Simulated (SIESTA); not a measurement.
## HfTeS in SIESTA: convergence with real-space mesh cutoff

Input of the first run (real-space mesh cutoff 100 Ry); the others differ in this setting and in those tied to it:

File run.py:

```python
from ase import Atoms
from ase.calculators.siesta import Siesta
from ase.units import Ry, GPa

atoms = Atoms(
    ['Hf', 'Te', 'S'],
    cell=[
        [3.8153823525, 0.0, 0.0],
        [-1.9076911762, 3.3042180424, 0.0],
        [0.0, 0.0, 6.6061161862],
    ],
    scaled_positions=[
        [0.331261, 0.663736, 0.027464],
        [0.010875, 0.022826, 0.751313],
        [0.674822, 0.324564, 0.224225],
    ],
    pbc=True,
)

fdf = {
    'SCFMustConverge': False,
    'OccupationFunction': 'FD',
    'ElectronicTemperature': '0.05 eV',
    'MaxSCFIterations': '120',
    'SCF.Mixer.Method': 'Pulay',
    'SCF.Mixer.Weight': '0.25',
    'SCF.Mixer.History': '8',
    'SCF.DM.Tolerance': '5.0e-05',
    'SCF.H.Tolerance': '1.0e-03 eV',
    'WriteForces': 'true',
    'Charge.Mulliken': 'end',
}
calc = Siesta(
    label="HfTeS",
    command="siesta < PREFIX.fdf > PREFIX.out",
    pseudo_path="pseudos",
    pseudo_qualifier="",
    xc=('GGA', 'PBE'),
    basis_set="DZP",
    mesh_cutoff=100 * Ry,
    energy_shift=0.002 * Ry,
    kpts=[6, 6, 3],
    spin="non-polarized",
    fdf_arguments=fdf,
)
atoms.calc = calc

print(f"energy = {atoms.get_potential_energy():.6f} eV")
free = atoms.get_potential_energy(force_consistent=True)
print(f"free energy = {free:.6f} eV")
print("forces (eV/A):")
print(atoms.get_forces(apply_constraint=False).round(6))
print("stress (GPa, Voigt order, tension positive):", (atoms.get_stress() / GPa).round(4))
```

Potentials or basis: PseudoDojo 0.4 standard (PBE files), DZP (energy shift 0.002 Ry).

Launch:

```bash
$ python run.py
```

The cell isn't the ideal one: atoms moved at random, drawn with an rms of 0.05 Å.

The cell comes from a database or a generator and needn't be the stable form of this composition.

Hardware: 1 thread of Arm Neoverse V2, on a shared host.

Question: The values tried are 100 Ry, 150 Ry, 200 Ry, 300 Ry, 400 Ry, 500 Ry, 700 Ry, 900 Ry, 1200 Ry, loosest first. From which on does the largest force stay within 0.005 eV/Å of the tightest run that finished?

Answer: From 150 Ry on.

| real-space mesh cutoff | energy less the tightest run, at zero smearing (meV/atom) | pressure (GPa) | largest force (eV/Å) | SCF cycles | CPU time (s) | peak memory (GiB) |
| --- | --- | --- | --- | --- | --- | --- |
| 100 Ry | -93.67 | 3.09 | 1.027 | 11 | 12 | 0.17 |
| 150 Ry | -14.37 | 2.37 | 1.000 | 11 | 16 | 0.18 |
| 200 Ry | -10.91 | 2.34 | 0.999 | 11 | 17 | 0.19 |
| 300 Ry | -3.96 | 2.26 | 1.002 | 11 | 22 | 0.22 |
| 400 Ry | -2.15 | 2.24 | 1.001 | 11 | 26 | 0.24 |
| 500 Ry | -0.79 | 2.23 | 1.001 | 11 | 35 | 0.29 |
| 700 Ry | -0.33 | 2.22 | 1.002 | 11 | 48 | 0.36 |
| 900 Ry | -0.14 | 2.22 | 1.002 | 11 | 61 | 0.43 |
| 1200 Ry | 0.00 | 2.22 | 1.002 | 11 | 98 | 0.63 |

Against the tightest run, the energy stays within 1 meV/atom from 500 Ry on; the pressure stays within 0.1 GPa from 300 Ry on. Values are those asked for, which the program may round to a finer grid. The tightest run that finished is the yardstick and may itself not be fully converged.

Caveat, for the tightest run too: semicore shells carry a single zeta, which can move pressures by several GPa and volumes by a few percent; the basis of atomic orbitals isn't converged, which shifts pressures, moduli and gaps. The run has no spin-orbit coupling, so splittings on Hf, Te are missing.
